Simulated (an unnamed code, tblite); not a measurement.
# The cluster Cd5Cl4NiSe4: spin states and exact exchange

Aim: set other spin states of the cluster Cd5Cl4NiSe4 against its triplet, on many levels of theory.

Method: as each input shows; program: unnamed code, Gaussian basis.

Plan: singlet, relaxed (GFN1-xTB, GFN2-xTB, PBE0-D4/def2-TZVP, PBE-D4/def2-TZVP, r2SCAN-D4/def2-TZVP, PBE-QIDH/def2-TZVP, revPBE-D4/def2-TZVP, r2SCANh-D4/def2-TZVP, PBE+5HF/def2-SVP, PBE+10HF/def2-SVP, PBE+15HF/def2-SVP, PBE+35HF/def2-SVP, PBE+50HF/def2-SVP, MP2/def2-SVP, RPA/def2-SVP); the triplet's energies come from earlier runs.

2 further runs of the same task are left out: 2 that didn't finish. Runs told in other sessions of the task aren't counted.

## (1) The structure

The triplet was relaxed beforehand with r2SCAN-D4/def2-SVP.

14 atoms, charge 0, spin multiplicity 3.

Atoms are counted from 1 here; the program's logs count them from 0.

Bond lengths: Se1–Ni5 2.379 Å, Se1–Cd7 2.634 Å, Se1–Cd8 2.551 Å, Se2–Cd6 2.698 Å, Se2–Cd7 2.591 Å, Se2–Cd9 2.526 Å, Se3–Ni5 2.308 Å, Se3–Cd6 2.669 Å, Se3–Cd10 2.593 Å, Se4–Cd8 2.567 Å, Se4–Cd9 2.560 Å, Se4–Cd10 2.677 Å, Ni5–Cl11 2.278 Å, Cd6–Cl11 2.929 Å, Cd6–Cl12 2.343 Å, Cd7–Cl11 2.798 Å, Cd7–Cl13 2.842 Å, Cd8–Cl13 2.668 Å and more. Angles: Ni5–Se1–Cd7 74.4°, Ni5–Se1–Cd8 96.6°, Cd7–Se1–Cd8 79.7°, Cd6–Se2–Cd7 86.8°, Cd6–Se2–Cd9 97.6°, Cd7–Se2–Cd9 79.4°, Ni5–Se3–Cd6 86.6°, Ni5–Se3–Cd10 112.5°, Cd6–Se3–Cd10 120.4°, Cd8–Se4–Cd9 75.9°, Cd8–Se4–Cd10 89.3°, Cd9–Se4–Cd10 96.9°, Se1–Ni5–Se3 133.0°, Se1–Ni5–Cl11 101.8°, Se3–Ni5–Cl11 105.5°, Se2–Cd6–Se3 115.1°, Se2–Cd6–Cl11 88.0°, Se2–Cd6–Cl12 119.6° and more.

As a file:

```xyz
14
Cd5Cl4NiSe4
Se   -1.8889    2.1988   -1.1763
Se    1.6506   -1.2288   -2.0771
Se   -1.2561   -1.1873    1.3949
Se    2.0292    1.8562    1.7862
Ni   -2.3004    0.0446   -0.2543
Cd   -0.1386   -2.5876   -0.5831
Cd   -0.1819    0.5807   -2.3625
Cd    0.2208    2.6955    0.1693
Cd    2.3649    0.4345   -0.3158
Cd    0.2087    0.2789    2.9534
Cl   -2.2628   -1.2734   -2.1122
Cl   -0.2151   -4.9258   -0.7139
Cl    1.8008    2.5797   -1.9776
Cl   -0.0311    0.5341    5.2688
```

Cd takes a core potential in the def2 sets. No spin-orbit coupling is included.

## (2) Relaxing the singlet

Input file in.yaml:

```yaml
crystal:
  periodic: [false, false, false]
  atoms:
    - {symbol: Se, position_ang: [-1.888876, 2.198755, -1.176250]}
    - {symbol: Se, position_ang: [1.650570, -1.228798, -2.077068]}
    - {symbol: Se, position_ang: [-1.256068, -1.187324, 1.394924]}
    - {symbol: Se, position_ang: [2.029243, 1.856249, 1.786235]}
    - {symbol: Ni, position_ang: [-2.300446, 0.044555, -0.254304]}
    - {symbol: Cd, position_ang: [-0.138606, -2.587597, -0.583074]}
    - {symbol: Cd, position_ang: [-0.181863, 0.580656, -2.362453]}
    - {symbol: Cd, position_ang: [0.220785, 2.695472, 0.169271]}
    - {symbol: Cd, position_ang: [2.364859, 0.434544, -0.315779]}
    - {symbol: Cd, position_ang: [0.208697, 0.278908, 2.953403]}
    - {symbol: Cl, position_ang: [-2.262818, -1.273434, -2.112242]}
    - {symbol: Cl, position_ang: [-0.215070, -4.925789, -0.713937]}
    - {symbol: Cl, position_ang: [1.800752, 2.579685, -1.977570]}
    - {symbol: Cl, position_ang: [-0.031148, 0.534107, 5.268843]}
basis:
  gaussian: {orbitals: def2-SVP}
hamiltonian: {xc: r2scan, dispersion: d4}
scf: {lower_state_search: "off"}
output: {orbitals: {seedname: orbitals}}
relax: {f_tol: 0.03, max_steps: 70}
```

The run is started by

```bash
dft run in.yaml --threads 2 --pin off --events-out ev --progress --plain --max-ram 32768MiB --backend cuda --devices 0, --max-vram 18GiB
```

Log:

```text
Functional definition: r2SCAN
  name "r2SCAN"
  cite "Furness, Kaplan, Ning, Perdew & Sun, J. Phys. Chem. Lett. 11, 8208 (2020) doi:10.1021/acs.jpclett.0c02405"
  cite "Furness, Kaplan, Ning, Perdew & Sun, J. Phys. Chem. Lett. 11, 9248 (2020) doi:10.1021/acs.jpclett.0c03077"
  parent r2scan
  parameter k0 = 0.174
  parameter k1 = 0.065
  parameter a1 = 4.9479
  exchange = r2scan_x(k0 = k0, k1 = k1, a1 = a1)
  correlation = r2scan_c
these checks for a lower state are left out or cut short: stability, starts, cluster_reference, orbital_swaps, neighbouring_geometries, increment
4096 factors; their error is unknown
mean field evaluation 1: about -375290.6281 eV, gradient 1.2e2 eV
mean field evaluation 2: about -374198.3949 eV, gradient 4.4e2 eV
mean field evaluation 4: about -375313.2664 eV, gradient 6.2e1 eV
mean field evaluation 8: about -375319.5414 eV, gradient 1.8e1 eV
mean field evaluation 16: about -375320.5152 eV, gradient 1.6e-1 eV
mean field -375320.05759223 eV, -13792.7577154423 hartree, gradient 2.4e-6 eV, S^2 0.000000; 0 other end points of the search recorded, 0 dependent functions left out
the calculation of the forces begins
reference -375320.05761556 eV, -13792.7577162997 hartree; 166, 166 occupied and 220, 220 virtual orbitals, 4096 factors
relax step   1: F+E_penalty+E_count = -375320.45616793 eV  Δ(F+E_penalty+E_count) = +0.000e0 eV  max|allowed force component| = 8.130e-1 eV/Å  Δτ_max = 0.0000 Å  (56 SCF iters, accepted)
these checks for a lower state are left out or cut short: stability, starts, cluster_reference, orbital_swaps, neighbouring_geometries, increment
4096 factors; their error is unknown
mean field evaluation 32: about -375320.3637 eV, gradient 2.6e-6 eV
mean field -375320.36373756 eV, -13792.7689660754 hartree, gradient 2.5e-6 eV, S^2 0.000000; 0 other end points of the search recorded, 0 dependent functions left out
the calculation of the forces begins
reference -375320.36376073 eV, -13792.7689669272 hartree; 166, 166 occupied and 220, 220 virtual orbitals, 4096 factors
relax step   2: F+E_penalty+E_count = -375320.76378660 eV  Δ(F+E_penalty+E_count) = -3.076e-1 eV  max|allowed force component| = 6.276e-1 eV/Å  Δτ_max = 0.1949 Å  (40 SCF iters, accepted)
these checks for a lower state are left out or cut short: stability, starts, cluster_reference, orbital_swaps, neighbouring_geometries, increment
4096 factors; their error is unknown
mean field -375320.59943469 eV, -13792.7776277853 hartree, gradient 2.7e-6 eV, S^2 0.000000; 0 other end points of the search recorded, 0 dependent functions left out
the calculation of the forces begins
reference -375320.59945783 eV, -13792.7776286357 hartree; 166, 166 occupied and 220, 220 virtual orbitals, 4096 factors
relax step   3: F+E_penalty+E_count = -375320.99983490 eV  Δ(F+E_penalty+E_count) = -2.360e-1 eV  max|allowed force component| = 8.132e-1 eV/Å  Δτ_max = 0.1949 Å  (38 SCF iters, accepted)
[... from here on, the SCF cycles and remarks between the steps are left out ...]
relax step   4: F+E_penalty+E_count = -375321.18248147 eV  Δ(F+E_penalty+E_count) = -1.826e-1 eV  max|allowed force component| = 5.406e-1 eV/Å  Δτ_max = 0.1988 Å  (34 SCF iters, accepted)
relax step   5: F+E_penalty+E_count = -375321.29003921 eV  Δ(F+E_penalty+E_count) = -1.076e-1 eV  max|allowed force component| = 2.699e-1 eV/Å  Δτ_max = 0.1997 Å  (33 SCF iters, accepted)
relax step   6: F+E_penalty+E_count = -375321.34714991 eV  Δ(F+E_penalty+E_count) = -5.711e-2 eV  max|allowed force component| = 1.886e-1 eV/Å  Δτ_max = 0.1916 Å  (32 SCF iters, accepted)
relax step   7: F+E_penalty+E_count = -375321.36835590 eV  Δ(F+E_penalty+E_count) = -2.121e-2 eV  max|allowed force component| = 7.728e-2 eV/Å  Δτ_max = 0.1153 Å  (26 SCF iters, accepted)
relax step   8: F+E_penalty+E_count = -375321.37974941 eV  Δ(F+E_penalty+E_count) = -1.139e-2 eV  max|allowed force component| = 8.640e-2 eV/Å  Δτ_max = 0.1431 Å  (26 SCF iters, accepted)
relax step   9: F+E_penalty+E_count = -375321.39052325 eV  Δ(F+E_penalty+E_count) = -1.077e-2 eV  max|allowed force component| = 9.898e-2 eV/Å  Δτ_max = 0.1967 Å  (25 SCF iters, accepted)
relax step  10: F+E_penalty+E_count = -375321.39840119 eV  Δ(F+E_penalty+E_count) = -7.878e-3 eV  max|allowed force component| = 9.582e-2 eV/Å  Δτ_max = 0.1942 Å  (25 SCF iters, accepted)
relax step  11: F+E_penalty+E_count = -375321.40393169 eV  Δ(F+E_penalty+E_count) = -5.530e-3 eV  max|allowed force component| = 8.322e-2 eV/Å  Δτ_max = 0.1924 Å  (25 SCF iters, accepted)
relax step  12: F+E_penalty+E_count = -375321.40896589 eV  Δ(F+E_penalty+E_count) = -5.034e-3 eV  max|allowed force component| = 9.522e-2 eV/Å  Δτ_max = 0.1950 Å  (26 SCF iters, accepted)
relax step  13: F+E_penalty+E_count = -375321.41319809 eV  Δ(F+E_penalty+E_count) = -4.232e-3 eV  max|allowed force component| = 1.336e-1 eV/Å  Δτ_max = 0.1527 Å  (25 SCF iters, accepted)
relax step  14: F+E_penalty+E_count = -375321.41853366 eV  Δ(F+E_penalty+E_count) = -5.336e-3 eV  max|allowed force component| = 3.961e-2 eV/Å  Δτ_max = 0.0954 Å  (25 SCF iters, accepted)
relax step  15: F+E_penalty+E_count = -375321.42227790 eV  Δ(F+E_penalty+E_count) = -3.744e-3 eV  max|allowed force component| = 4.660e-2 eV/Å  Δτ_max = 0.1422 Å  (25 SCF iters, accepted)
relax step  16: F+E_penalty+E_count = -375321.42557383 eV  Δ(F+E_penalty+E_count) = -3.296e-3 eV  max|allowed force component| = 5.361e-2 eV/Å  Δτ_max = 0.1643 Å  (29 SCF iters, accepted)
relax step  17: F+E_penalty+E_count = -375321.42751273 eV  Δ(F+E_penalty+E_count) = -1.939e-3 eV  max|allowed force component| = 5.867e-2 eV/Å  Δτ_max = 0.1145 Å  (24 SCF iters, accepted)
relax step  18: F+E_penalty+E_count = -375321.42977391 eV  Δ(F+E_penalty+E_count) = -2.261e-3 eV  max|allowed force component| = 5.534e-2 eV/Å  Δτ_max = 0.0781 Å  (25 SCF iters, accepted)
relax step  19: F+E_penalty+E_count = -375321.43185625 eV  Δ(F+E_penalty+E_count) = -2.082e-3 eV  max|allowed force component| = 5.594e-2 eV/Å  Δτ_max = 0.0727 Å  (26 SCF iters, accepted)
relax step  20: F+E_penalty+E_count = -375321.43271379 eV  Δ(F+E_penalty+E_count) = -8.575e-4 eV  max|allowed force component| = 6.471e-2 eV/Å  Δτ_max = 0.0962 Å  (26 SCF iters, accepted)
relax step  21: F+E_penalty+E_count = -375321.43380444 eV  Δ(F+E_penalty+E_count) = -1.091e-3 eV  max|allowed force component| = 7.122e-2 eV/Å  Δτ_max = 0.1067 Å  (26 SCF iters, accepted)
relax step  22: F+E_penalty+E_count = -375321.43507051 eV  Δ(F+E_penalty+E_count) = -1.266e-3 eV  max|allowed force component| = 4.742e-2 eV/Å  Δτ_max = 0.0377 Å  (28 SCF iters, accepted)
relax step  23: F+E_penalty+E_count = -375321.43832746 eV  Δ(F+E_penalty+E_count) = -3.257e-3 eV  max|allowed force component| = 5.705e-2 eV/Å  Δτ_max = 0.1735 Å  (26 SCF iters, accepted)
relax step  24: F+E_penalty+E_count = -375321.44369521 eV  Δ(F+E_penalty+E_count) = -5.368e-3 eV  max|allowed force component| = 1.233e-1 eV/Å  Δτ_max = 0.1928 Å  (25 SCF iters, accepted)
relax step  25: F+E_penalty+E_count = -375321.45402788 eV  Δ(F+E_penalty+E_count) = -1.033e-2 eV  max|allowed force component| = 1.742e-1 eV/Å  Δτ_max = 0.1950 Å  (24 SCF iters, accepted)
relax step  26: F+E_penalty+E_count = -375321.47427933 eV  Δ(F+E_penalty+E_count) = -2.025e-2 eV  max|allowed force component| = 1.848e-1 eV/Å  Δτ_max = 0.1957 Å  (25 SCF iters, accepted)
relax step  27: F+E_penalty+E_count = -375321.50786443 eV  Δ(F+E_penalty+E_count) = -3.359e-2 eV  max|allowed force component| = 1.774e-1 eV/Å  Δτ_max = 0.1953 Å  (25 SCF iters, accepted)
relax step  28: F+E_penalty+E_count = -375321.55725423 eV  Δ(F+E_penalty+E_count) = -4.939e-2 eV  max|allowed force component| = 1.953e-1 eV/Å  Δτ_max = 0.1950 Å  (25 SCF iters, accepted)
relax step  29: F+E_penalty+E_count = -375321.62506401 eV  Δ(F+E_penalty+E_count) = -6.781e-2 eV  max|allowed force component| = 1.929e-1 eV/Å  Δτ_max = 0.1920 Å  (25 SCF iters, accepted)
relax step  30: F+E_penalty+E_count = -375321.68690053 eV  Δ(F+E_penalty+E_count) = -6.184e-2 eV  max|allowed force component| = 1.932e-1 eV/Å  Δτ_max = 0.1966 Å  (25 SCF iters, accepted)
relax step  31: F+E_penalty+E_count = -375321.69866660 eV  Δ(F+E_penalty+E_count) = -1.177e-2 eV  max|allowed force component| = 1.141e-1 eV/Å  Δτ_max = 0.1343 Å  (29 SCF iters, accepted)
relax step  32: F+E_penalty+E_count = -375321.71025082 eV  Δ(F+E_penalty+E_count) = -1.158e-2 eV  max|allowed force component| = 1.091e-1 eV/Å  Δτ_max = 0.0977 Å  (26 SCF iters, accepted)
relax step  33: F+E_penalty+E_count = -375321.71819334 eV  Δ(F+E_penalty+E_count) = -7.943e-3 eV  max|allowed force component| = 7.537e-2 eV/Å  Δτ_max = 0.0509 Å  (26 SCF iters, accepted)
relax step  34: F+E_penalty+E_count = -375321.72315068 eV  Δ(F+E_penalty+E_count) = -4.957e-3 eV  max|allowed force component| = 8.941e-2 eV/Å  Δτ_max = 0.0631 Å  (25 SCF iters, accepted)
relax step  35: F+E_penalty+E_count = -375321.72650125 eV  Δ(F+E_penalty+E_count) = -3.351e-3 eV  max|allowed force component| = 4.756e-2 eV/Å  Δτ_max = 0.0476 Å  (25 SCF iters, accepted)
relax step  36: F+E_penalty+E_count = -375321.72973579 eV  Δ(F+E_penalty+E_count) = -3.235e-3 eV  max|allowed force component| = 3.610e-2 eV/Å  Δτ_max = 0.0565 Å  (26 SCF iters, accepted)
relax step  37: F+E_penalty+E_count = -375321.73389548 eV  Δ(F+E_penalty+E_count) = -4.160e-3 eV  max|allowed force component| = 5.503e-2 eV/Å  Δτ_max = 0.0990 Å  (25 SCF iters, accepted)
relax step  38: F+E_penalty+E_count = -375321.73921623 eV  Δ(F+E_penalty+E_count) = -5.321e-3 eV  max|allowed force component| = 1.147e-1 eV/Å  Δτ_max = 0.1952 Å  (30 SCF iters, accepted)
relax step  39: F+E_penalty+E_count = -375321.74337253 eV  Δ(F+E_penalty+E_count) = -4.156e-3 eV  max|allowed force component| = 1.344e-1 eV/Å  Δτ_max = 0.1076 Å  (26 SCF iters, accepted)
relax step  40: F+E_penalty+E_count = -375321.75282042 eV  Δ(F+E_penalty+E_count) = -9.448e-3 eV  max|allowed force component| = 1.126e-1 eV/Å  Δτ_max = 0.0555 Å  (26 SCF iters, accepted)
relax step  41: F+E_penalty+E_count = -375321.75543106 eV  Δ(F+E_penalty+E_count) = -2.611e-3 eV  max|allowed force component| = 2.100e-1 eV/Å  Δτ_max = 0.1812 Å  (33 SCF iters, accepted)
relax step  42: F+E_penalty+E_count = -375321.76830489 eV  Δ(F+E_penalty+E_count) = -1.287e-2 eV  max|allowed force component| = 1.283e-1 eV/Å  Δτ_max = 0.0392 Å  (27 SCF iters, accepted)
relax step  43: F+E_penalty+E_count = -375321.77933322 eV  Δ(F+E_penalty+E_count) = -1.103e-2 eV  max|allowed force component| = 1.446e-1 eV/Å  Δτ_max = 0.1170 Å  (26 SCF iters, accepted)
relax step  44: F+E_penalty+E_count = -375321.79156123 eV  Δ(F+E_penalty+E_count) = -1.223e-2 eV  max|allowed force component| = 1.499e-1 eV/Å  Δτ_max = 0.1962 Å  (33 SCF iters, accepted)
relax step  45: F+E_penalty+E_count = -375321.79761551 eV  Δ(F+E_penalty+E_count) = -6.054e-3 eV  max|allowed force component| = 1.145e-1 eV/Å  Δτ_max = 0.0624 Å  (26 SCF iters, accepted)
relax step  46: F+E_penalty+E_count = -375321.80007946 eV  Δ(F+E_penalty+E_count) = -2.464e-3 eV  max|allowed force component| = 2.227e-1 eV/Å  Δτ_max = 0.1891 Å  (32 SCF iters, accepted)
relax step  47: F+E_penalty+E_count = -375321.81460186 eV  Δ(F+E_penalty+E_count) = -1.452e-2 eV  max|allowed force component| = 1.064e-1 eV/Å  Δτ_max = 0.0739 Å  (26 SCF iters, accepted)
relax step  48: F+E_penalty+E_count = -375321.81791385 eV  Δ(F+E_penalty+E_count) = -3.312e-3 eV  max|allowed force component| = 6.943e-2 eV/Å  Δτ_max = 0.0578 Å  (27 SCF iters, accepted)
relax step  49: F+E_penalty+E_count = -375321.82309641 eV  Δ(F+E_penalty+E_count) = -5.183e-3 eV  max|allowed force component| = 1.104e-1 eV/Å  Δτ_max = 0.1130 Å  (29 SCF iters, accepted)
relax step  50: F+E_penalty+E_count = -375321.82753586 eV  Δ(F+E_penalty+E_count) = -4.439e-3 eV  max|allowed force component| = 7.468e-2 eV/Å  Δτ_max = 0.0506 Å  (25 SCF iters, accepted)
relax step  51: F+E_penalty+E_count = -375321.84030762 eV  Δ(F+E_penalty+E_count) = -1.277e-2 eV  max|allowed force component| = 1.582e-1 eV/Å  Δτ_max = 0.1955 Å  (32 SCF iters, accepted)
relax step  52: F+E_penalty+E_count = -375321.85891991 eV  Δ(F+E_penalty+E_count) = -1.861e-2 eV  max|allowed force component| = 2.510e-1 eV/Å  Δτ_max = 0.1939 Å  (33 SCF iters, accepted)
relax step  53: F+E_penalty+E_count = -375321.88417901 eV  Δ(F+E_penalty+E_count) = -2.526e-2 eV  max|allowed force component| = 2.508e-1 eV/Å  Δτ_max = 0.1941 Å  (29 SCF iters, accepted)
relax step  54: F+E_penalty+E_count = -375321.90956627 eV  Δ(F+E_penalty+E_count) = -2.539e-2 eV  max|allowed force component| = 1.907e-1 eV/Å  Δτ_max = 0.1919 Å  (29 SCF iters, accepted)
relax step  55: F+E_penalty+E_count = -375321.94105667 eV  Δ(F+E_penalty+E_count) = -3.149e-2 eV  max|allowed force component| = 2.174e-1 eV/Å  Δτ_max = 0.1907 Å  (28 SCF iters, accepted)
relax step  56: F+E_penalty+E_count = -375321.96815912 eV  Δ(F+E_penalty+E_count) = -2.710e-2 eV  max|allowed force component| = 1.735e-1 eV/Å  Δτ_max = 0.1972 Å  (29 SCF iters, accepted)
relax step  57: F+E_penalty+E_count = -375321.98476993 eV  Δ(F+E_penalty+E_count) = -1.661e-2 eV  max|allowed force component| = 1.035e-1 eV/Å  Δτ_max = 0.1874 Å  (30 SCF iters, accepted)
relax step  58: F+E_penalty+E_count = -375321.98889118 eV  Δ(F+E_penalty+E_count) = -4.121e-3 eV  max|allowed force component| = 1.628e-1 eV/Å  Δτ_max = 0.1812 Å  (30 SCF iters, accepted)
relax step  59: F+E_penalty+E_count = -375321.99443818 eV  Δ(F+E_penalty+E_count) = -5.547e-3 eV  max|allowed force component| = 4.017e-2 eV/Å  Δτ_max = 0.0482 Å  (26 SCF iters, accepted)
these checks for a lower state are left out or cut short: stability, starts, cluster_reference, orbital_swaps, neighbouring_geometries, increment
4096 factors; their error is unknown
mean field -375321.57242944 eV, -13792.8133846830 hartree, gradient 3.1e-6 eV, S^2 0.000000; 0 other end points of the search recorded, 0 dependent functions left out
the calculation of the forces begins
reference -375321.57245190 eV, -13792.8133855083 hartree; 166, 166 occupied and 220, 220 virtual orbitals, 4096 factors
relax step  60: F+E_penalty+E_count = -375321.99550689 eV  Δ(F+E_penalty+E_count) = -1.069e-3 eV  max|allowed force component| = 2.705e-2 eV/Å  Δτ_max = 0.0266 Å  (25 SCF iters, accepted)
Total energy: -375321.99552934 eV, -13792.8289333175 hartree
Atom 0 at    -1.831147     1.843367    -1.424469 Å, force    -0.009065    -0.027045     0.025969 eV/Å
Atom 1 at     2.166427    -1.223241    -1.538720 Å, force     0.018728     0.014780    -0.012721 eV/Å
Atom 2 at    -3.104349     1.099684     1.823734 Å, force     0.000625    -0.000802    -0.014710 eV/Å
Atom 3 at     1.465225     2.272072     1.987622 Å, force     0.008060    -0.006877    -0.002435 eV/Å
Atom 4 at    -2.250727     0.167371     0.043049 Å, force    -0.016161     0.023660    -0.019201 eV/Å
Atom 5 at     0.520704    -2.828497    -0.251177 Å, force    -0.009709     0.010330    -0.006659 eV/Å
Atom 6 at     0.201466     0.364461    -2.131490 Å, force     0.004855     0.002577    -0.005046 eV/Å
Atom 7 at     0.165781     2.920045    -0.154993 Å, force     0.004230     0.003658    -0.003411 eV/Å
Atom 8 at     2.224108     0.344585     0.470138 Å, force    -0.012976    -0.014724     0.010565 eV/Å
Atom 9 at    -0.648885     0.636338     2.208704 Å, force     0.005608     0.017812     0.012182 eV/Å
Atom 10 at    -1.685204    -1.589615    -1.246621 Å, force    -0.004366    -0.008941    -0.002866 eV/Å
Atom 11 at     0.068824    -5.082065     0.131401 Å, force     0.002251    -0.001719    -0.000885 eV/Å
Atom 12 at     1.874867     2.573945    -2.014605 Å, force    -0.006283    -0.011386     0.004746 eV/Å
Atom 13 at     0.832921    -1.498460     2.097425 Å, force     0.014203    -0.001323     0.014472 eV/Å
Dipole moment:     0.368329     1.285700    -0.048464 e Å
Checks for a lower state left out: stability, starts, cluster_reference, orbital_swaps, neighbouring_geometries, increment
```

Run time: 6.1 min. Hardware: 1 × H100 (card shared with other runs) with 2 threads of AMD EPYC 7R13, shared host; peak host memory 1.1 GiB.

The steps of the relaxation: (not every step is listed)

| step | energy from step 1 (eV) | largest force component (eV/Å) |
| --- | --- | --- |
| 1 | 0.0000 | 0.8130 |
| 2 | -0.3076 | 0.6276 |
| 3 | -0.5437 | 0.8132 |
| 4 | -0.7263 | 0.5406 |
| 5 | -0.8339 | 0.2699 |
| 6 | -0.8910 | 0.1886 |
| 7 | -0.9122 | 0.0773 |
| 8 | -0.9236 | 0.0864 |
| 9 | -0.9344 | 0.0990 |
| 13 | -0.9570 | 0.1336 |
| 17 | -0.9713 | 0.0587 |
| 21 | -0.9776 | 0.0712 |
| 25 | -0.9979 | 0.1742 |
| 29 | -1.1689 | 0.1929 |
| 33 | -1.2620 | 0.0754 |
| 37 | -1.2777 | 0.0550 |
| 41 | -1.2993 | 0.2100 |
| 45 | -1.3414 | 0.1145 |
| 49 | -1.3669 | 0.1104 |
| 53 | -1.4280 | 0.2508 |
| 55 | -1.4849 | 0.2174 |
| 56 | -1.5120 | 0.1735 |
| 57 | -1.5286 | 0.1035 |
| 58 | -1.5327 | 0.1628 |
| 59 | -1.5383 | 0.0402 |
| 60 | -1.5393 | 0.0270 |

Distances of close pairs at the start and the end, largest changes first:

| bond | before (Å) | after (Å) | change (Å) |
| --- | --- | --- | --- |
| Cd6–Cl14 | 6.633 | 2.717 | -3.916 |
| Cd9–Cl14 | 6.078 | 2.825 | -3.253 |
| Se3–Cd6 | 2.669 | 5.734 | +3.065 |
| Cd9–Cl13 | 2.772 | 3.356 | +0.585 |
| Cd10–Cl14 | 2.342 | 2.601 | +0.259 |
| Cd6–Cl11 | 2.929 | 2.719 | -0.210 |
| Se3–Ni5 | 2.308 | 2.184 | -0.125 |
| Cd8–Cl13 | 2.668 | 2.549 | -0.119 |

Contacts that opened: Se3–Cd6 2.67 to 5.73 Å, Cd9–Cl13 2.77 to 3.36 Å.

## (3) Singlet, GFN1-xTB

Tight binding, by tblite at 300 K electronic temperature and without a spin-polarisation term:

```python
tblite.interface.Calculator('GFN1-xTB', numbers, positions, charge=0, uhf=0).singlepoint()
```

Energy -1066.0570 eV, HOMO -9.80 eV, LUMO -9.12 eV; 0.048 s.

## (4) Singlet, GFN2-xTB

Tight binding, by tblite at 300 K electronic temperature and without a spin-polarisation term:

```python
tblite.interface.Calculator('GFN2-xTB', numbers, positions, charge=0, uhf=0).singlepoint()
```

Energy -1066.5038 eV, HOMO -11.03 eV, LUMO -10.54 eV; 0.075 s.

(Part 1 of 2 ends here.)
